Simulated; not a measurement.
## Molecular dynamics of KAsH2O4

input.yaml

```yaml
crystal:
  lattice:
    - [7.682088, 0.0, 0.0]
    - [0.0, 7.682088, 0.0]
    - [0.0, 0.0, 7.34215]
  atoms:
    - { symbol: K, position: [-0.00562931, 0.03898825, 0.50211981] }
    - { symbol: K, position: [0.48970389, -0.03060968, 0.23200159] }
    - { symbol: H, position: [0.29158209, 0.37534871, 0.35919149] }
    - { symbol: H, position: [0.21376248, 0.17703049, 0.85720861] }
    - { symbol: H, position: [0.14940901, 0.74930895, 0.13438685] }
    - { symbol: H, position: [0.35838426, 0.68784183, 0.64236476] }
    - { symbol: As, position: [-0.0310069, -0.01530067, 0.00954602] }
    - { symbol: As, position: [0.00409796, 0.52227567, 0.27124831] }
    - { symbol: O, position: [0.41823374, 0.35019051, 0.35152183] }
    - { symbol: O, position: [0.58939225, 0.65797748, 0.37858734] }
    - { symbol: O, position: [0.1339002, 0.9159762, 0.14168265] }
    - { symbol: O, position: [0.43449122, 0.18476612, 0.83268694] }
    - { symbol: O, position: [0.81100823, 0.0673348, 0.1374985] }
    - { symbol: O, position: [0.09819274, 0.38211383, 0.4166316] }
    - { symbol: O, position: [0.16915302, 0.59863872, 0.1305581] }
    - { symbol: O, position: [0.32114922, 0.88798225, 0.60815426] }
    - { symbol: K, position: [0.52053604, 0.47351317, 0.03399052] }
    - { symbol: K, position: [0.03027603, 0.54210458, 0.75085468] }
    - { symbol: H, position: [0.68684479, 0.8120455, 0.88654398] }
    - { symbol: H, position: [0.74974198, 0.67054514, 0.34760149] }
    - { symbol: H, position: [0.6739076, 0.1793264, 0.56816366] }
    - { symbol: H, position: [0.83510087, 0.30876092, 0.14013967] }
    - { symbol: As, position: [0.5255508, 0.48075732, 0.50357367] }
    - { symbol: As, position: [0.48470655, -0.00112999, 0.72330708] }
    - { symbol: O, position: [0.88068585, 0.84138601, 0.86165984] }
    - { symbol: O, position: [0.07679671, 0.17252524, 0.88009951] }
    - { symbol: O, position: [0.7088057, 0.38523242, 0.57331904] }
    - { symbol: O, position: [0.90091787, 0.69877488, 0.35387487] }
    - { symbol: O, position: [0.38754381, 0.5591557, 0.68473459] }
    - { symbol: O, position: [0.54713716, 0.82223706, 0.88406949] }
    - { symbol: O, position: [0.65318225, 0.04812006, 0.58000182] }
    - { symbol: O, position: [0.86473171, 0.43419344, 0.10668491] }
basis:
  ecutwfc: 420.0
kpoints:
  mp_grid: { grid: [1, 1, 1] }
hamiltonian:
  xc: pbe
scf:
  occupations: { method: fermi_dirac, width: 0.05 }
  lower_state_search: "off"
md:
  timestep: 0.5
  n_steps: 380
  ensemble: nvt_langevin
  temperature: 910.0
  initial_velocities: maxwell_boltzmann
  seed: 415708
  friction: 0.05
```

Command:

```bash
$ dft run input.yaml --threads 1 --pin off --max-ram 3072MiB --backend cpu --events-out ev --progress --plain --runs-dir out
```

It goes on from the last frame of an earlier run, with new velocities.

Output, in part (step lines):

```
md step     0: t =     0.00 fs  T =   881.6 K  F+E_penalty+E_count = -34783.47953433 eV  E_kin = 3.646425 eV  (9 SCF iters)
md step     1: t =     0.50 fs  T =   915.0 K  F+E_penalty+E_count = -34783.50705221 eV  E_kin = 3.784641 eV  (9 SCF iters)
md step     2: t =     1.00 fs  T =   879.7 K  F+E_penalty+E_count = -34783.47696147 eV  E_kin = 3.638846 eV  (9 SCF iters)
md step     3: t =     1.50 fs  T =   814.0 K  F+E_penalty+E_count = -34783.41343289 eV  E_kin = 3.367056 eV  (9 SCF iters)
md step     4: t =     2.00 fs  T =   780.9 K  F+E_penalty+E_count = -34783.31649537 eV  E_kin = 3.230073 eV  (9 SCF iters)
md step     5: t =     2.50 fs  T =   811.2 K  F+E_penalty+E_count = -34783.18922637 eV  E_kin = 3.355202 eV  (6 SCF iters)
md step     6: t =     3.00 fs  T =   774.6 K  F+E_penalty+E_count = -34783.04201745 eV  E_kin = 3.204157 eV  (7 SCF iters)
md step     7: t =     3.50 fs  T =   748.5 K  F+E_penalty+E_count = -34782.92102440 eV  E_kin = 3.096233 eV  (7 SCF iters)
[... lines left out ...]
md step   380: t =   190.00 fs  T =   930.3 K  F+E_penalty+E_count = -34782.36403305 eV  E_kin = 3.848032 eV  (9 SCF iters)
```

The steps, from the saved trajectory:

```json
{"time (fs)": "0.0", "T (K)": "882", "potential energy less start (eV)": "0.000"}
{"time (fs)": "6.0", "T (K)": "822", "potential energy less start (eV)": "0.659"}
{"time (fs)": "12.0", "T (K)": "738", "potential energy less start (eV)": "0.786"}
{"time (fs)": "18.0", "T (K)": "569", "potential energy less start (eV)": "1.240"}
{"time (fs)": "24.0", "T (K)": "646", "potential energy less start (eV)": "0.608"}
{"time (fs)": "30.0", "T (K)": "663", "potential energy less start (eV)": "0.646"}
{"time (fs)": "36.0", "T (K)": "816", "potential energy less start (eV)": "0.834"}
{"time (fs)": "42.0", "T (K)": "750", "potential energy less start (eV)": "0.422"}
{"time (fs)": "48.0", "T (K)": "922", "potential energy less start (eV)": "-0.013"}
{"time (fs)": "54.0", "T (K)": "917", "potential energy less start (eV)": "0.238"}
{"time (fs)": "60.0", "T (K)": "829", "potential energy less start (eV)": "0.547"}
{"time (fs)": "66.0", "T (K)": "869", "potential energy less start (eV)": "0.963"}
{"time (fs)": "72.0", "T (K)": "994", "potential energy less start (eV)": "0.841"}
{"time (fs)": "78.0", "T (K)": "826", "potential energy less start (eV)": "1.782"}
{"time (fs)": "84.0", "T (K)": "748", "potential energy less start (eV)": "1.624"}
{"time (fs)": "90.0", "T (K)": "866", "potential energy less start (eV)": "1.064"}
{"time (fs)": "96.0", "T (K)": "696", "potential energy less start (eV)": "1.423"}
{"time (fs)": "102.0", "T (K)": "873", "potential energy less start (eV)": "1.282"}
{"time (fs)": "108.0", "T (K)": "866", "potential energy less start (eV)": "0.733"}
{"time (fs)": "114.0", "T (K)": "910", "potential energy less start (eV)": "0.428"}
{"time (fs)": "120.0", "T (K)": "698", "potential energy less start (eV)": "0.956"}
{"time (fs)": "126.0", "T (K)": "968", "potential energy less start (eV)": "0.636"}
{"time (fs)": "132.0", "T (K)": "994", "potential energy less start (eV)": "1.036"}
{"time (fs)": "138.0", "T (K)": "776", "potential energy less start (eV)": "1.770"}
{"time (fs)": "144.0", "T (K)": "918", "potential energy less start (eV)": "1.489"}
{"time (fs)": "150.0", "T (K)": "894", "potential energy less start (eV)": "1.026"}
{"time (fs)": "156.0", "T (K)": "948", "potential energy less start (eV)": "1.051"}
{"time (fs)": "162.0", "T (K)": "1048", "potential energy less start (eV)": "1.560"}
{"time (fs)": "168.0", "T (K)": "953", "potential energy less start (eV)": "1.051"}
{"time (fs)": "174.0", "T (K)": "876", "potential energy less start (eV)": "0.986"}
{"time (fs)": "180.0", "T (K)": "885", "potential energy less start (eV)": "1.943"}
{"time (fs)": "186.0", "T (K)": "934", "potential energy less start (eV)": "1.642"}
```

The run went to its last step. A run of 0.19 ps of so small a system gives no equilibrium averages. Limits of this set-up: coarse k mesh.

Mean squared displacements from the first frame to the last, about the centre of mass: K 0.13 Å², H 0.24 Å², As 0.10 Å², O 0.15 Å².

Last frame:

```xyz
32
Lattice="7.6821 0.0000 0.0000 0.0000 7.6821 0.0000 0.0000 0.0000 7.3422" Properties=species:S:1:pos:R:3
K -0.170 0.349 3.577
K 3.718 -0.056 1.698
H 1.853 2.521 3.015
H 1.996 0.965 6.164
H 1.311 6.090 0.880
H 2.592 5.638 4.686
As -0.218 0.123 0.054
As 0.135 4.232 1.990
O 2.882 2.357 2.877
O 4.240 4.791 2.647
O 1.033 7.123 1.085
O 2.947 0.981 6.347
O 6.379 1.075 1.037
O 0.740 3.018 3.088
O 1.361 4.613 0.910
O 2.529 6.649 4.472
K 3.432 3.747 0.050
K 0.324 4.324 5.861
H 5.801 6.327 6.688
H 5.299 5.093 2.796
H 4.897 1.820 4.413
H 6.497 2.459 0.924
As 3.625 3.618 3.811
As 3.846 -0.296 5.494
O 6.803 6.439 6.672
O 0.631 1.204 6.395
O 4.745 2.794 4.776
O 6.955 5.438 2.777
O 2.663 4.424 4.902
O 4.386 6.207 6.622
O 4.975 0.080 4.355
O 6.665 3.454 0.960
```

The run took 27 min on 1 thread of Arm Neoverse V1, with other jobs on the host, peak memory 0.52 GiB.
